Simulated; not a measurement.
# LiY3: single points about a listed cell

Aim: see how energy, forces, stress and gap of LiY3 answer to moves of single atoms, random distortions, further strains and shifts. Nothing is relaxed unless a step says so.

Program: an electronic-structure code. Level of theory: DFT PBEsol, scalar-relativistic, plane waves, PAW. These are calculated values, not measurements.

1 further run of the same task is left out (it didn't finish).

## Step 1: The starting structure

Symmetry: Pm-3m, No. 221, cubic system. Conventional cell: a = 4.920 Å, b = 4.920 Å, c = 4.920 Å, α = 90.00°, β = 90.00°, γ = 90.00°. Li (site symmetry m-3m) is surrounded by 12 Y at 3.48 Å. Y (site symmetry 4/mmm) has 4 Li at 3.48 Å and 8 Y at 3.48 Å as nearest neighbours.

Coordinates:

```xyz
4
Lattice="4.9197 0.0000 0.0000 0.0000 4.9197 0.0000 0.0000 0.0000 4.9197" Properties=species:S:1:pos:R:3 pbc="T T T"
Li    0.0000    0.0000    0.0000
Y     2.4599    2.4599    0.0000
Y     2.4599    0.0000    2.4599
Y     0.0000    2.4599    2.4599
```

The structure comes from the Materials Project (structure only).

## Step 2: A change within a subgroup

Against the listed cell: strain xx, yy, zz, yz, xz, xy = +0.5, +0.5, +0.5, -1.0, -1.0, +1.0 %.

input.yaml

```yaml
crystal:
  lattice:
    - [4.9419932727, 0.04919707, -0.04919707]
    - [0.04919707, 4.9419932727, -0.04919707]
    - [-0.04919707, -0.04919707, 4.9419932727]
  atoms:
    - { symbol: Li, position: [0.0, 0.0, 0.0] }
    - { symbol: "Y", position: [0.5, 0.5, 0.0] }
    - { symbol: "Y", position: [0.5, 0.0, 0.5] }
    - { symbol: "Y", position: [0.0, 0.5, 0.5] }
basis:
  ecutwfc: 420
kpoints:
  mp_grid: { grid: [9, 9, 9] }
hamiltonian:
  xc: pbesol
scf:
  occupations: { method: gaussian, width: 0.1 }
output:
  forces: true
  stress: true
  eigenvalues: true
```

On the command line:

```
dft run input.yaml --threads 1 --pin off --max-ram 1331MiB --backend cpu --events-out ev --progress --plain --runs-dir out
```

What it wrote, cut to the lines that bear on the results:

```text
Warning: RAYON_NUM_THREADS=1 ignored (pool sized by the plan → 1); use --threads N
[...]
Pseudopotentials: kind: paw
Pseudopotential: Li, paw, valence charge 3, recommended cutoff 420 eV (normal), Li.paw
Pseudopotential: Y, paw, valence charge 11, recommended cutoff 420 eV (normal), Y.paw
Functional definition: PBEsol
[...]
Crystal: 4 atoms, lattice volume = 120.664 Å³
Basis set: ecut = 420 eV, 2373 PW (Γ), exchange–correlation on 72×72×72 points (8 copies of the dense FFT grid, shifted against one another)
Bands: 22, of which v1, the nominal top of the filled ones, is band 18 counted from 1 (17 counted from 0)
Symmetry: 12 space group operations
Space group: R-3m (ITA 166), of the structure as read, at distance tolerance 4.9e-5 Å
k-points: 85 of 729
[...]
SCF iter   1: F=—  HF=-11587.385807 eV  |F-HF|=—  |Δ(HF+E_count)|=         —  Δρ=3.68e-3  dr2=4.16e-2  ethr=1.77e-3  ⟨swp⟩=4.4  Hψ=7991  notcnv=0
[...]
SCF iter   6: F=-11587.376234 eV  HF=-11587.376234 eV  |F-HF|=2.29e-9  |Δ(HF+E_count)|=   1.25e-7  Δρ=6.12e-6  dr2=4.78e-8  ethr=2.78e-10  ⟨swp⟩=3.4  Hψ=7703  notcnv=0
[...]
SCF converged after 6 iterations
Free energy (F): -11587.376234 eV
[...]
E sigma→0 (E₀):  -11587.354935 eV
Entropy (-TS):   -0.042598 eV (-10.649 meV/atom)
Fermi energy:    7.654932 eV
[...]
--- Forces (eV/Å), atoms counted from 1 ---
  atom   1  Li    -0.00000000     0.00000000     0.00000000
  atom   2  Y     -0.00000000     0.00000000     0.00000000
  atom   3  Y     -0.00000000     0.00000000    -0.00000000
  atom   4  Y      0.00000000     0.00000000    -0.00000000
[...]
--- Stress (GPa, compression-positive) ---
       -1.840845      -0.389031       0.389031
       -0.389031      -1.840845       0.389031
        0.389031       0.389031      -1.840845
  P = ⅓ Tr σ = -1.8408 GPa (-18.408 kbar)
--- Band table (eV; the first three rows and the last of 85) ---
  k-point 0: bands = ["-37.3270", "-35.0732", "-34.9833", "-34.9833", "-15.3254", "-15.2816", "-15.2816", "-15.0103", "-15.0103", "-14.9800", "-14.8404", "-14.8067", "-14.8067", "3.1859", "5.7570", "6.9309", "6.9309", "7.2405", "7.3370", "7.3370", "9.5418", "9.5418"]
[...]
```

Wall time 21 s (1 thread of an x86-64 CPU, shared host); peak memory 0.49 GiB.

## Step 3: A random distortion, cell strained

Against the listed cell: strain xx, yy, zz, yz, xz, xy = +0.9, +1.2, +1.5, +0.1, -0.5, +0.2 %; atoms moved by 0.10 Å root mean square, at most 0.13 Å.

input.yaml

```yaml
crystal:
  lattice:
    - [4.9662966253, 0.0099378081, -0.024598535]
    - [0.0099378081, 4.9799242137, 0.0071827722]
    - [-0.024598535, 0.0071827722, 4.9939453786]
  atoms:
    - { symbol: Li, position: [0.0021444367, -0.0068459362, 0.0071508324] }
    - { symbol: "Y", position: [0.5001402523, 0.5078114408, -0.0086387258] }
    - { symbol: "Y", position: [0.4973331745, 0.009000536, 0.525499486] }
    - { symbol: "Y", position: [0.0003801039, 0.490035992, 0.4759884074] }
basis:
  ecutwfc: 420
kpoints:
  mp_grid: { grid: [8, 8, 8] }
hamiltonian:
  xc: pbesol
scf:
  occupations: { method: gaussian, width: 0.1 }
output:
  forces: true
  stress: true
  eigenvalues: true
  populations: true
  write_density: true
  write_potential: true
  elf: true
  volumetric_format: npy
```

On the command line:

```
dft run input.yaml --threads 1 --pin off --max-ram 1331MiB --backend cpu --events-out ev --progress --plain --runs-dir out
```

What it wrote, cut to the lines that bear on the results:

```text
Warning: RAYON_NUM_THREADS=1 ignored (pool sized by the plan → 1); use --threads N
[...]
Pseudopotentials: kind: paw
Pseudopotential: Li, paw, valence charge 3, recommended cutoff 420 eV (normal), Li.paw
Pseudopotential: Y, paw, valence charge 11, recommended cutoff 420 eV (normal), Y.paw
Functional definition: PBEsol
[...]
Crystal: 4 atoms, lattice volume = 123.505 Å³
Basis set: ecut = 420 eV, 2443 PW (Γ), exchange–correlation on 72×72×72 points (8 copies of the dense FFT grid, shifted against one another)
Bands: 22, of which v1, the nominal top of the filled ones, is band 18 counted from 1 (17 counted from 0)
Symmetry: 1 space group operations
Space group: P1 (ITA 1), of the structure as read, at distance tolerance 5.0e-5 Å
k-points: 260 of 512 (time reversal used)
[...]
SCF converged after 7 iterations
Free energy (F): -11587.289144 eV
[...]
E sigma→0 (E₀):  -11587.267707 eV
Entropy (-TS):   -0.042873 eV (-10.718 meV/atom)
Fermi energy:    7.430708 eV
[...]
--- Forces (eV/Å), atoms counted from 1 ---
  atom   1  Li    -0.01645739     0.07207575    -0.07247719
  atom   2  Y     -0.01108344    -0.01429195     0.23858581
  atom   3  Y      0.05867606    -0.26496508    -0.38612005
  atom   4  Y     -0.03113579     0.20717884     0.22001381
[...]
--- Stress (GPa, compression-positive) ---
       -2.576709      -0.104757       0.195596
       -0.104757      -2.317106      -0.227646
        0.195596      -0.227646      -2.650072
  P = ⅓ Tr σ = -2.5146 GPa (-25.146 kbar)
--- Band table (eV; the first three rows and the last of 260) ---
[... band rows left out ...]
[...]
--- Löwdin populations: 4 sites ---
  site symbol       q [e]
     0     Li      2.7119
     1      Y     11.0097
     2      Y     11.0134
     3      Y     11.0095
  spilling = 0.007100 (of n_electrons = 36.000000)
```

Run time: 2.3 min. Hardware: 1 thread of an x86-64 CPU, shared host; peak memory 0.78 GiB.

Per atom:

```
atom  Löwdin electrons
 Li1              2.71
  Y2             11.01
  Y3             11.01
  Y4             11.01
```

The Löwdin counts miss 0.26 of the 36 electrons, which the atomic orbitals do not span, so they are no charges.

Density in a lattice plane of the grid's cell (edges 4.97 and 4.99 Å, at 0.009 of the third edge), which holds Li and Y.

Ten even steps from ' ' (0.05 e/Å³) to '@' (8.54 e/Å³):
```
++--..                                      ..--
..                                              
                                                
                                                
                                                
                      ......                    
                  ....::::::....                
                  ::--======--..                
                ..::--======--::..              
                ..::--======--::..              
                ..::----==----..                
                  ....::::::..                  
                        ..                      
                                                
                                                
                                                
                                                
....                                          ..
**++..                                      ..==
@@##::                                      ::**
```
Columns run along the first of these edges and rows up along the second, over one cell in 24 and 20 even steps from the bottom left corner. Atoms in the plane (fractional): Li at (0.00, 0.01), Y at (0.50, 0.53).

ELF in the same plane.

Ten even steps from ' ' (0.02) to '@' (0.99):
```
@@@@++    ..--==++++++++++++++++++==--..    ==%%
==--      ::==========------==========::      --
        ::--==----::::......::::----==--::      
  ....::------::....          ....::------::..  
----====----::........::::::........::----====--
++++====--::....::--++******++--......::--====++
++++====::......==**%%%%%%%%%%**==......::==++++
++++==--::....--**%%%%%%##%%%%%%**::....::--==++
++++==--..  ..==##%%##**++**%%%%##--..  ..--==++
++++==--..  ..==##%%##**++**%%%%##--....::--==++
++++++--::....--**%%%%####%%%%%%**::....::==++++
++++++==::......==##%%%%%%%%%%**==......--==++++
++++++==--::....::--++******++--......::--==++++
++++++++==--::........::::::........::--==++++++
------======--::....          ....::--======----
    ..::--======--::........::::--========::..  
        ..--========----------====++==--..      
**++..    ::==++++++++++++++++++++++==::    ..==
@@@@**..  ..--++++++++++++++++++++++--..    ++@@
@@@@%%..  ..--==++++++++++++++++++==--..  ..##@@
```
Columns run along the first of these edges and rows up along the second, over one cell in 24 and 20 even steps from the bottom left corner. Atoms in the plane (fractional): Li at (0.00, 0.01), Y at (0.50, 0.53).

Both are smooth fields of the valence electrons: close to the nuclei they are not physical.

Outside the cores ELF peaks at 0.76 between the atoms, 2.4 Å from Y; 0.61 beside Li, off the lines to its neighbours, 1.7 Å from Li.

## Step 4: A single atom displaced

Against the listed cell: atom 3 (Y) moved by 0.09 Å.

input.yaml

```yaml
crystal:
  lattice:
    - [4.919707, 0.0, 0.0]
    - [0.0, 4.919707, 0.0]
    - [0.0, 0.0, 4.919707]
  atoms:
    - { symbol: Li, position: [0.0, 0.0, 0.0] }
    - { symbol: "Y", position: [0.5, 0.5, 0.0] }
    - { symbol: "Y", position: [0.5097139931, 0.0009878637, 0.5154704335] }
    - { symbol: "Y", position: [0.0, 0.5, 0.5] }
basis:
  ecutwfc: 420
kpoints:
  mp_grid: { grid: [8, 8, 8] }
hamiltonian:
  xc: pbesol
scf:
  occupations: { method: gaussian, width: 0.1 }
output:
  forces: true
  stress: true
  eigenvalues: true
  populations: true
```

On the command line:

```
dft run input.yaml --threads 1 --pin off --max-ram 1331MiB --backend cpu --events-out ev --progress --plain --runs-dir out
```

What it wrote:

```text
Warning: RAYON_NUM_THREADS=1 ignored (pool sized by the plan → 1); use --threads N
Engine: dft, x86_64-unknown-linux-gnu
Pseudopotentials: kind: paw
Pseudopotential: Li, paw, valence charge 3, recommended cutoff 420 eV (normal), Li.paw
Pseudopotential: Y, paw, valence charge 11, recommended cutoff 420 eV (normal), Y.paw
Functional definition: PBEsol
  exchange = pbesol_x
  correlation = pbesol_c
Crystal: 4 atoms, lattice volume = 119.074 Å³
Basis set: ecut = 420 eV, 2325 PW (Γ), exchange–correlation on 72×72×72 points (8 copies of the dense FFT grid, shifted against one another)
Bands: 22, of which v1, the nominal top of the filled ones, is band 18 counted from 1 (17 counted from 0)
Symmetry: 1 space group operations
Space group: P1 (ITA 1), of the structure as read, at distance tolerance 4.9e-5 Å
k-points: 260 of 512 (time reversal used)
Non-local potential: Li, projectors of the file, l = 0: 3, l = 1: 2, l = 2: 1
Non-local potential: Y, projectors of the file, l = 0: 3, l = 1: 2, l = 2: 2, l = 3: 1
PAW form: soft (Blöchl's): semilocal exchange-correlation on the pseudo side does not see the compensation charge
PAW frozen core: Y, regenerated for the run's functional, and the local potential with it (the file was generated under x = pbe(κ = 0.804, μ = 0.2195149727645171), c = pbe(β = 0.06672455060314922))
PAW one-centre angular grid: Li, 110 points (default); XC on 64 Gauss nodes
PAW one-centre angular grid: Y, 590 points (default); XC on 64 Gauss nodes
Initial density: superposition of atomic densities (neutral atoms: chi_scale 0, normalization atom), corrected by the library's trained network
Initial wavefunctions: pseudopotential atomic-orbital guess
Functional: x = pbesol(κ = 0.804, μ = 0.12345679012345678), c = pbesol(β = 0.046)
SCF iter   1: F=—  HF=-11587.401829 eV  |F-HF|=—  |Δ(HF+E_count)|=         —  Δρ=3.67e-3  dr2=3.77e-2  ethr=1.77e-3  ⟨swp⟩=4.2  Hψ=24158  notcnv=0
preconditioner: auto → Kerker (q_TF=auto, 2.235 Å⁻¹)  [metal: Δε(μ)=0.000 eV  Ē_g=1.881 eV  σ=0.100 eV  W_gap=0.00  n_scr=26 (ndim 8)  ℏωp=10.8 eV  f_vac=0.000  D(μ)=8.31/eV (n_scr^D=80)]
SCF iter   2: F=—  HF=-11587.395742 eV  |F-HF|=—  |Δ(HF+E_count)|=   6.09e-3  Δρ=2.14e-3  dr2=1.39e-2  ethr=1.05e-4  ⟨swp⟩=1.0  Hψ=7803  notcnv=0
SCF iter   3: F=—  HF=-11587.392872 eV  |F-HF|=—  |Δ(HF+E_count)|=   2.87e-3  Δρ=3.91e-4  dr2=2.61e-4  ethr=3.86e-5  ⟨swp⟩=2.0  Hψ=6819  notcnv=0
SCF iter   4: F=—  HF=-11587.392813 eV  |F-HF|=—  |Δ(HF+E_count)|=   5.87e-5  Δρ=9.91e-5  dr2=1.55e-5  ethr=7.25e-7  ⟨swp⟩=2.8  Hψ=10279  notcnv=0
SCF iter   5: F=—  HF=-11587.392813 eV  |F-HF|=—  |Δ(HF+E_count)|=   3.22e-8  Δρ=3.15e-5  dr2=1.70e-6  ethr=4.30e-8  ⟨swp⟩=2.1  Hψ=7200  notcnv=0
```

It took 79 s on 1 thread of an x86-64 CPU, shared host.

The run hit its time limit, so its numbers aren't used.

## Step 5: A change within the space group

The change: strain xx, yy, zz, yz, xz, xy = +2.8, +2.8, +2.8, +0.0, +0.0, +0.0 %.

input.yaml

```yaml
crystal:
  lattice:
    - [5.0574095989, 0.0, 0.0]
    - [0.0, 5.0574095989, 0.0]
    - [0.0, 0.0, 5.0574095989]
  atoms:
    - { symbol: Li, position: [0.0, 0.0, 0.0] }
    - { symbol: "Y", position: [0.5, 0.5, 0.0] }
    - { symbol: "Y", position: [0.5, 0.0, 0.5] }
    - { symbol: "Y", position: [0.0, 0.5, 0.5] }
basis:
  ecutwfc: 420
kpoints:
  mp_grid: { grid: [8, 8, 8] }
hamiltonian:
  xc: pbesol
scf:
  occupations: { method: gaussian, width: 0.1 }
output:
  forces: true
  stress: true
  eigenvalues: true
  populations: true
```

On the command line:

```
dft run input.yaml --threads 1 --pin off --max-ram 1331MiB --backend cpu --events-out ev --progress --plain --runs-dir out
```

What it wrote, cut to the lines that bear on the results:

```text
Warning: RAYON_NUM_THREADS=1 ignored (pool sized by the plan → 1); use --threads N
[...]
Pseudopotentials: kind: paw
Pseudopotential: Li, paw, valence charge 3, recommended cutoff 420 eV (normal), Li.paw
Pseudopotential: Y, paw, valence charge 11, recommended cutoff 420 eV (normal), Y.paw
Functional definition: PBEsol
[...]
Crystal: 4 atoms, lattice volume = 129.355 Å³
Basis set: ecut = 420 eV, 2517 PW (Γ), exchange–correlation on 72×72×72 points (8 copies of the dense FFT grid, shifted against one another)
Bands: 22, of which v1, the nominal top of the filled ones, is band 18 counted from 1 (17 counted from 0)
Symmetry: 48 space group operations
Space group: Pm-3m (ITA 221), of the structure as read, at distance tolerance 5.1e-5 Å
k-points: 35 of 512
[...]
SCF iter   1: F=—  HF=-11587.245745 eV  |F-HF|=—  |Δ(HF+E_count)|=         —  Δρ=3.64e-3  dr2=4.28e-2  ethr=1.77e-3  ⟨swp⟩=4.4  Hψ=3338  notcnv=0
[...]
SCF converged after 6 iterations
Free energy (F): -11587.236259 eV
[...]
E sigma→0 (E₀):  -11587.213566 eV
Entropy (-TS):   -0.045386 eV (-11.347 meV/atom)
Fermi energy:    7.024876 eV
[...]
--- Forces (eV/Å), atoms counted from 1 ---
  atom   1  Li    -0.00000000    -0.00000000     0.00000000
  atom   2  Y      0.00000000    -0.00000000    -0.00000000
  atom   3  Y      0.00000000    -0.00000000     0.00000000
  atom   4  Y      0.00000000    -0.00000000     0.00000000
[...]
--- Stress (GPa, compression-positive) ---
       -3.575469      -0.000000       0.000000
        0.000000      -3.575469       0.000000
        0.000000       0.000000      -3.575469
  P = ⅓ Tr σ = -3.5755 GPa (-35.755 kbar)
--- Band table (eV; the first three rows and the last of 35) ---
[... band rows left out ...]
[...]
--- Löwdin populations: 4 sites ---
  site symbol       q [e]
     0     Li      2.7309
     1      Y     10.9963
     2      Y     10.9963
     3      Y     10.9963
  spilling = 0.007784 (of n_electrons = 36.000000)
```

Wall time 13 s (1 thread of an x86-64 CPU, shared host); peak memory 0.4 GiB.

Site by site:

| atom | Löwdin electrons |
| --- | --- |
| Li1 | 2.73 |
| Y2 | 11.00 |
| Y3 | 11.00 |
| Y4 | 11.00 |

The Löwdin counts miss 0.28 of the 36 electrons, which the atomic orbitals do not span, so they are no charges.

## Step 6: Summary of results

```
step                                case  energy (meV/atom)  pressure (GPa)  largest force (eV/Å)  gap on the mesh (eV)
   2          a change within a subgroup               +0.0            -1.8                  0.00                  0.00
   3  a random distortion, cell strained             +21.8*            -2.5                  0.47                  0.00
   4             a single atom displaced            timeout                                                            
   5     a change within the space group             +35.3*            -3.6                  0.00                  0.00
```

Energies are counted from step 2, with the smearing taken to zero; a star marks another k mesh, which can shift energies by itself, so starred rows don't rank against the others. A gap of 0.00 means none on the mesh at this level.

**Reading.** Among the distorted cells of the listed formula and level the largest force, 0.47 eV/Å, acts on Y3 in step 3. The distorted cells of the listed formula and level show no gap on the mesh.
